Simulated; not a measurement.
# La3Sc3F: a trial structure relaxed, part 4 of 4

Aim: relax a trial structure of La3Sc3F and see where it ends.

DFT PBE, scalar-relativistic, plane waves, PAW. The steps go on from the part before.

### 6 Variant: mp_grid.shift [0.5, 0.5, 0.5]

File input.yaml:

```yaml
crystal:
  lattice:
    - [5.9779337028, 0.0, 0.0]
    - [0.0, 5.9779337028, 0.0]
    - [0.0, 0.0, 5.9779337028]
  atoms:
    - { symbol: La, position: [0.0, 0.5, 0.0], spin: 0.28 }
    - { symbol: La, position: [0.5, 0.0, 0.0], spin: 0.28 }
    - { symbol: La, position: [0.0, 0.0, 0.5], spin: 0.28 }
    - { symbol: Sc, position: [0.0, 0.5, 0.5], spin: 0.47 }
    - { symbol: Sc, position: [0.5, 0.5, 0.0], spin: 0.47 }
    - { symbol: Sc, position: [0.5, 0.0, 0.5], spin: 0.47 }
    - { symbol: F, position: [0.5, 0.5, 0.5] }
basis:
  ecutwfc: 420
kpoints:
  mp_grid: { grid: [6, 6, 6], shift: [0.5, 0.5, 0.5] }
hamiltonian:
  xc: pbe
scf:
  occupations: { method: gaussian, width: 0.1 }
output:
  forces: true
  eigenvalues: true
  stress: true
magnetization:
  spin_polarized: true
```

The run is started by

```bash
dft run input.yaml --threads 1 --pin off --max-ram 2048MiB --backend cpu --events-out ev --progress --plain --runs-dir out
```

Output:

```text
Warning: RAYON_NUM_THREADS=1 ignored (pool sized by the plan → 1); use --threads N
Engine: dft, aarch64-unknown-linux-gnu
Pseudopotentials: kind: paw
Pseudopotential: La, paw, valence charge 11, recommended cutoff 420 eV (normal), La.paw
Pseudopotential: Sc, paw, valence charge 11, recommended cutoff 420 eV (normal), Sc.paw
Pseudopotential: F, paw, valence charge 7, recommended cutoff 420 eV (normal), F.paw
Functional definition: PBE
  parameter kappa = 0.804
  parameter beta = 0.06672455060314922
  exchange = pbe_x(kappa = kappa, mu = beta*pi^2/3)
  correlation = pbe_c(beta = beta)
Crystal: 7 atoms, lattice volume = 213.626 Å³
Basis set: ecut = 420 eV, 4139 PW (Γ), exchange–correlation on 80×80×80 points (8 copies of the dense FFT grid, shifted against one another)
Bands: 46, of which v1, the nominal top of the filled ones, is band 37 counted from 1 (36 counted from 0)
Symmetry: 48 space group operations
Space group: Pm-3m (ITA 221), of the structure as read, at distance tolerance 6.0e-5 Å
Magnetic group: BNS 221.92 (UNI 1594), of the structure as read, at distance tolerance 6.0e-5 Å
k-points: 10 of 216
Non-local potential: La, projectors of the file, l = 0: 3, l = 1: 2, l = 2: 2, l = 3: 3
Non-local potential: Sc, projectors of the file, l = 0: 3, l = 1: 2, l = 2: 3, l = 3: 1
Non-local potential: F, projectors of the file, l = 0: 2, l = 1: 2, l = 2: 1
PAW form: soft (Blöchl's): semilocal exchange-correlation on the pseudo side does not see the compensation charge
PAW one-centre angular grid: La, 590 points (default); XC on 64 Gauss nodes
PAW one-centre angular grid: Sc, 590 points (default); XC on 64 Gauss nodes
PAW one-centre angular grid: F, 110 points (default); XC on 64 Gauss nodes
Initial density: superposition of atomic densities (chi_scale 0.1, normalization cell, long waves kept (reshape's long-wave potential 0.23 eV rms))
Starting moments: Σ|m| = 2.25 μB on 6 of 7 sites
Initial wavefunctions: pseudopotential atomic-orbital guess
Functional: x = pbe(κ = 0.804, μ = 0.2195149727645171), c = pbe(β = 0.06672455060314922)
SCF iter   1: F=—  HF=-26030.477643 eV  |F-HF|=—  |Δ(HF+E_count)|=         —  Δρ=1.77e-1 (↑1.77e-1 ↓1.71e-1)  dr2=4.74e2  dr2_m=2.67e-1  M=2.210 μB ∫|m|=2.210 μB  β_m=0.30  ethr=3.10e-3  ⟨swp⟩=5.0  Hψ=8231  notcnv=0
Mixer restart at iter 1: flushing history
automatic band count: the SCF goes on with 54 bands, as 46 were too few: the levels above may hold too much charge
preconditioner: auto → Kerker (q_TF=auto, 2.281 Å⁻¹)  [metal: Δε(μ)=0.006 eV  Ē_g=1.647 eV  σ=0.100 eV  W_gap=0.03  n_scr=32 (ndim 8)  ℏωp=12.7 eV  f_vac=0.000  D(μ)=38.34/eV (n_scr^D=690)]
spin=Collinear: Kerker preconditioning applied to the charge; magnetization (m = ρ↑ − ρ↓) channel mixes plain (no charge-response kernel on spin).
SCF iter   2: F=—  HF=-25964.737469 eV  |F-HF|=—  |Δ(HF+E_count)|=    6.57e1  Δρ=3.90e-2 (↑3.90e-2 ↓3.16e-2)  dr2=1.25e1  dr2_m=1.66e-1  M=1.118 μB ∫|m|=1.119 μB  β_m=0.29  ethr=3.10e-3  ⟨swp⟩=14.8  Hψ=11514  notcnv=0  defer=10
SCF iter   3: F=—  HF=-25963.689329 eV  |F-HF|=—  |Δ(HF+E_count)|=    1.05e0  Δρ=2.43e-2 (↑2.43e-2 ↓1.87e-2)  dr2=1.02e1  dr2_m=8.22e-2  M=1.142 μB ∫|m|=1.143 μB  β_m=0.54  ethr=3.10e-3  ⟨swp⟩=3.4  Hψ=1944  notcnv=0  defer=176
SCF iter   4: F=—  HF=-25961.498945 eV  |F-HF|=—  |Δ(HF+E_count)|=    2.19e0  Δρ=1.87e-2 (↑1.87e-2 ↓1.59e-2)  dr2=2.88e0  dr2_m=2.22e-2  M=1.459 μB ∫|m|=1.469 μB  β_m=0.43  ethr=3.10e-3  ⟨swp⟩=11.1  Hψ=4306  notcnv=0  defer=197
SCF iter   5: F=—  HF=-25961.044260 eV  |F-HF|=—  |Δ(HF+E_count)|=   4.55e-1  Δρ=1.09e-2 (↑1.09e-2 ↓7.52e-3)  dr2=1.13e0  dr2_m=1.80e-2  M=1.529 μB ∫|m|=1.543 μB  β_m=0.72  ethr=3.10e-3  ⟨swp⟩=7.4  Hψ=2622  notcnv=0  defer=161
SCF iter   6: F=—  HF=-25961.102458 eV  |F-HF|=—  |Δ(HF+E_count)|=   5.82e-2  Δρ=1.17e-2 (↑1.17e-2 ↓1.13e-2)  dr2=9.24e-1  dr2_m=5.55e-3  M=2.083 μB ∫|m|=2.107 μB  β_m=0.78  ethr=1.54e-3  ⟨swp⟩=6.9  Hψ=2914  notcnv=0  defer=173
SCF iter   7: F=—  HF=-25960.919635 eV  |F-HF|=—  |Δ(HF+E_count)|=   1.83e-1  Δρ=3.29e-3 (↑3.29e-3 ↓2.87e-3)  dr2=8.08e-2  dr2_m=1.39e-3  M=2.188 μB ∫|m|=2.213 μB  β_m=0.89  ethr=1.27e-3  ⟨swp⟩=4.8  Hψ=2088  notcnv=0  defer=171
SCF iter   8: F=—  HF=-25960.905201 eV  |F-HF|=—  |Δ(HF+E_count)|=   1.44e-2  Δρ=8.16e-4 (↑8.16e-4 ↓7.90e-4)  dr2=6.79e-3  dr2_m=2.19e-4  M=2.368 μB ∫|m|=2.394 μB  β_m=0.95  ethr=1.11e-4  ⟨swp⟩=4.7  Hψ=1793  notcnv=0  defer=170
SCF iter   9: F=—  HF=-25960.903403 eV  |F-HF|=—  |Δ(HF+E_count)|=   1.80e-3  Δρ=3.48e-4 (↑3.48e-4 ↓2.30e-4)  dr2=4.48e-4  dr2_m=1.18e-4  M=2.473 μB ∫|m|=2.496 μB  β_m=0.97  ethr=9.31e-6  ⟨swp⟩=3.4  Hψ=2138  notcnv=0  defer=168
SCF iter  10: F=—  HF=-25960.903591 eV  |F-HF|=—  |Δ(HF+E_count)|=   1.89e-4  Δρ=2.03e-4 (↑2.03e-4 ↓1.76e-4)  dr2=9.70e-5  dr2_m=5.76e-5  M=2.520 μB ∫|m|=2.540 μB  β_m=0.99  ethr=6.14e-7  ⟨swp⟩=2.6  Hψ=1704  notcnv=0  defer=164
SCF iter  11: F=—  HF=-25960.903766 eV  |F-HF|=—  |Δ(HF+E_count)|=   1.75e-4  Δρ=6.82e-5 (↑6.82e-5 ↓6.02e-5)  dr2=2.06e-5  dr2_m=4.54e-6  M=2.620 μB ∫|m|=2.633 μB  β_m=0.99  ethr=1.33e-7  ⟨swp⟩=2.7  Hψ=1868  notcnv=0  defer=163
SCF iter  12: F=—  HF=-25960.903806 eV  |F-HF|=—  |Δ(HF+E_count)|=   4.01e-5  Δρ=3.86e-5 (↑3.86e-5 ↓3.54e-5)  dr2=1.15e-6  dr2_m=2.48e-6  M=2.645 μB ∫|m|=2.654 μB  β_m=1.00  ethr=2.82e-8  ⟨swp⟩=2.6  Hψ=1667  notcnv=0  defer=162
SCF iter  13: F=—  HF=-25960.903854 eV  |F-HF|=—  |Δ(HF+E_count)|=   4.83e-5  Δρ=2.30e-5 (↑2.19e-5 ↓2.30e-5)  dr2=7.10e-7  dr2_m=9.00e-7  M=2.683 μB ∫|m|=2.688 μB  β_m=1.00  ethr=1.57e-9  ⟨swp⟩=4.0  Hψ=2421  notcnv=0  defer=162
SCF iter  14: F=—  HF=-25960.903880 eV  |F-HF|=—  |Δ(HF+E_count)|=   2.52e-5  Δρ=1.82e-5 (↑1.82e-5 ↓1.66e-5)  dr2=2.48e-7  dr2_m=5.46e-7  M=2.702 μB ∫|m|=2.706 μB  β_m=1.00  ethr=9.72e-10  ⟨swp⟩=3.9  Hψ=2196  notcnv=0  defer=162
SCF iter  15: F=—  HF=-25960.903904 eV  |F-HF|=—  |Δ(HF+E_count)|=   2.44e-5  Δρ=1.05e-5 (↑9.91e-6 ↓1.05e-5)  dr2=8.50e-8  dr2_m=1.86e-7  M=2.728 μB ∫|m|=2.732 μB  β_m=1.00  ethr=3.39e-10  ⟨swp⟩=4.5  Hψ=2554  notcnv=0  defer=162
SCF iter  16: F=—  HF=-25960.903916 eV  |F-HF|=—  |Δ(HF+E_count)|=   1.24e-5  Δρ=4.71e-6 (↑4.71e-6 ↓4.70e-6)  dr2=2.99e-7  dr2_m=2.05e-8  M=2.759 μB ∫|m|=2.763 μB  β_m=1.00  ethr=1.16e-10  ⟨swp⟩=5.0  Hψ=2799  notcnv=0  defer=162
SCF iter  17: F=—  HF=-25960.903917 eV  |F-HF|=—  |Δ(HF+E_count)|=   7.49e-7  Δρ=3.35e-6 (↑3.35e-6 ↓3.21e-6)  dr2=8.69e-8  dr2_m=6.20e-10  M=2.767 μB ∫|m|=2.771 μB  β_m=0.96  ethr=1.16e-10  ⟨swp⟩=3.9  Hψ=2119  notcnv=0  defer=162
SCF iter  18: F=—  HF=-25960.903917 eV  |F-HF|=—  |Δ(HF+E_count)|=   1.72e-8  Δρ=2.37e-6 (↑2.37e-6 ↓2.15e-6)  dr2=4.54e-8  dr2_m=6.70e-10  M=2.769 μB ∫|m|=2.773 μB  β_m=0.86  ethr=1.16e-10  ⟨swp⟩=24.9  Hψ=9468  notcnv=0
SCF iter  19: F=-25960.903917 eV  HF=-25960.903917 eV  |F-HF|=2.00e-10  |Δ(HF+E_count)|=   5.79e-9  Δρ=2.43e-7 (↑2.27e-7 ↓2.43e-7)  dr2=7.61e-10  dr2_m=4.55e-12  M=2.769 μB ∫|m|=2.773 μB  ethr=6.22e-11  ⟨swp⟩=3.2  Hψ=2633  notcnv=0
SCF 1 converged in 19 iterations: F = -25960.903917 eV  dr2 = 7.61e-10
SCF converged after 19 iterations
Magnetization: 2.7692 μB (37.8846 up, 35.1154 down)
Absolute magnetization: 2.7733 μB (∫|ρ↑−ρ↓|, with the PAW one-centre terms)
Spin contamination: 0.0283 ħ² per cell (⟨S²⟩ above its minimum at these occupations)
Per-site moments (μB) at R_I (Å): [(0.18893234863121114, 1.2329488262025), (0.18893234863121133, 1.2329488262025), (0.18893234863121158, 1.2329488262025), (0.36895493010761526, 1.2329488262025), (0.36895493010761515, 1.2329488262025), (0.36895493010761654, 1.2329488262025), (0.029322989669071563, 1.2329488262025)]
Free energy (F): -25960.903917 eV
Harris-Foulkes:  -25960.903917 eV  (|F-HF|=2.00e-10)
Internal energy: -25960.830694 eV  (E = F + TS)
E sigma→0 (E₀):  -25960.867306 eV
Entropy (-TS):   -0.073223 eV (-10.460 meV/atom)
Fermi energy:    8.680858 eV
--- Per-component energies (eV) ---
  E_band       = -743.541494
  E_kinetic    = 1573.595318
  E_local      = -4823.137274  (includes V_loc(G=0)·N_el)
  E_nonlocal   = 613.446060
  E_hartree    = 1714.598910
  E_xc         = -810.128702
  E_vxc        = -931.611497  (∫ρ·V_xc dr)
  E_paw        = -19315.650877  (= ΣΔE_a)
  E_vpaw       = -605.034368  (= ΣTr[D̂ρ^β])
  E_aug_tail   = 0.002054  (compensation charges beyond the density's cutoff)
  E_ewald      = -4913.556182
  E_smearing   = -0.073223  (= −TS)
  E_closure    = -0.000000  (closes the sum)
  Σ components = -25960.903917   (vs F -25960.903917, Δ=0.00e0)
--- Forces (eV/Å), atoms counted from 1 ---
  atom   1  La     0.00000000    -0.00000000    -0.00000000
  atom   2  La    -0.00000000    -0.00000000     0.00000000
  atom   3  La     0.00000000     0.00000000     0.00000000
  atom   4  Sc     0.00000000     0.00000000    -0.00000000
  atom   5  Sc     0.00000000    -0.00000000     0.00000000
  atom   6  Sc     0.00000000    -0.00000000    -0.00000000
  atom   7  F      0.00000000     0.00000000     0.00000000
  max |Σ_I F_I| component: 1.62e-28 eV/Å
--- Stress (GPa, compression-positive) ---
        0.183723      -0.000000       0.000000
        0.000000       0.183723       0.000000
        0.000000       0.000000       0.183723
  P = ⅓ Tr σ = 0.1837 GPa (1.837 kbar)
--- Band table (eV; the first three rows and the last of 20) ---
  k-point 0 ↑: bands = ["-41.0241", "-41.0220", "-41.0220", "-23.9010", "-23.8617", "-23.8617", "-19.7429", "-19.7429", "-19.7412", "-19.7383", "-19.7365", "-19.7365", "-19.6874", "-19.6859", "-19.6859", "-13.7549", "-7.8185", "-7.8032", "-7.8032", "-7.6959", "-7.6959", "-7.6825", "-7.4586", "-7.4316", "-7.4316", "4.4357", "4.4646", "4.4646", "5.6473", "7.1390", "7.1629", "7.1629", "7.2237", "7.2237", "8.0447", "8.2388", "8.3426", "8.3426", "8.4071", "8.5191", "8.5191", "9.8494", "10.1366", "10.1366", "10.4244", "10.5415", "10.5546", "10.5708", "10.5708", "10.5962", "10.5962", "10.6399", "10.6666", "10.6666"]
  k-point 1 ↑: bands = ["-41.0239", "-41.0223", "-41.0220", "-23.9011", "-23.8678", "-23.8678", "-19.7421", "-19.7411", "-19.7383", "-19.7373", "-19.7249", "-19.7206", "-19.6893", "-19.6863", "-19.6853", "-13.7532", "-7.8358", "-7.7897", "-7.7895", "-7.7434", "-7.7004", "-7.6888", "-7.5062", "-7.4454", "-7.4352", "4.3425", "4.4359", "4.4449", "6.0241", "7.2563", "7.2846", "7.4224", "7.4492", "7.5131", "8.1689", "8.2098", "8.2929", "8.5330", "8.5668", "8.6488", "8.6785", "9.6866", "9.7462", "9.8092", "10.3489", "10.4667", "10.4783", "10.5001", "10.5217", "10.5558", "10.5750", "10.6563", "10.6664", "10.6736"]
  k-point 2 ↑: bands = ["-41.0235", "-41.0226", "-41.0220", "-23.9012", "-23.8740", "-23.8739", "-19.7410", "-19.7397", "-19.7389", "-19.7381", "-19.7075", "-19.7045", "-19.6913", "-19.6867", "-19.6855", "-13.7515", "-7.8552", "-7.8048", "-7.7739", "-7.7551", "-7.7071", "-7.7011", "-7.5447", "-7.4601", "-7.4449", "4.2602", "4.4146", "4.4261", "6.5599", "7.0697", "7.5034", "7.6546", "7.8906", "7.9354", "7.9527", "8.3077", "8.3081", "8.4859", "8.4896", "9.1416", "9.3985", "9.5185", "9.6243", "9.6791", "9.9345", "10.1507", "10.2018", "10.3183", "10.4441", "10.5142", "10.5615", "10.5900", "10.6882", "10.7007"]
  k-point 9 ↓: bands = ["-40.7345", "-40.7343", "-40.7343", "-23.7884", "-23.7856", "-23.7856", "-19.5360", "-19.5128", "-19.5128", "-19.3600", "-19.3600", "-19.3599", "-19.3327", "-19.3325", "-19.3325", "-13.6898", "-7.7562", "-7.7524", "-7.7524", "-7.6798", "-7.5074", "-7.5074", "-7.5042", "-7.2852", "-7.2852", "4.3561", "4.3685", "4.3685", "7.7992", "7.8683", "8.0055", "8.0055", "8.8086", "9.1813", "9.1813", "9.2253", "9.4415", "9.4415", "9.6075", "9.6075", "9.6671", "9.9449", "9.9980", "9.9980", "10.1176", "10.1176", "10.1222", "10.2725", "10.3371", "10.3371", "10.4290", "10.6750", "10.6829", "10.6829"]
```

Run time: 53 s. Hardware: 1 thread of Arm Neoverse V1, shared host; peak memory 0.62 GiB.

| run | ending | energy change | pressure (GPa) | gap (eV) | abs. moment (μB) | force (eV/Å) | cycles | time |
| --- | --- | --- | --- | --- | --- | --- | --- | --- |
| step 5 | converged | 0 | 0.0 | 0.00 | 2.02 | 0.00 | - | 3.6 min |
| variant | converged | +3.3 meV/atom | 0.2 | 0.00 | 2.77 | 0.00 | 19 | 53 s |

Changing the k-point mesh moves the energy by +3.3 meV/atom, and the absolute moment goes from 2.02 to 2.77 μB. Sampling errors of the energy have no fixed sign. 

### 7 Outcome

What follows sums up all 4 parts. Changes of volume or cell count from the first structure of part 1.

```
                                                              quantity                                                                      value
                                symmetry at the end (tolerance 0.05 Å)                                                space group Pm-3m (No. 221)
                                                     conventional cell  a = 5.978 Å, b = 5.978 Å, c = 5.978 Å, α = 90.00°, β = 90.00°, γ = 90.00°
                                                                volume                                                              30.52 Å³/atom
energy over the elements (uncorrected; H, N, O, F and Cl as molecules)                                                              +0.34 eV/atom
                                                       gap on the mesh                                                               none (metal)
                                                          total moment                                                               2.01 μB/cell
```

The space group Pm-3m (No. 221) is kept, and the volume per atom grows by 26.8 % from the first guess. With a positive formation energy it can't be a ground state. No finished test with a distortion of lower symmetry is shown, so the end may be a saddle point. The runs treat La without spin-orbit coupling. Other magnetic orders were not searched.
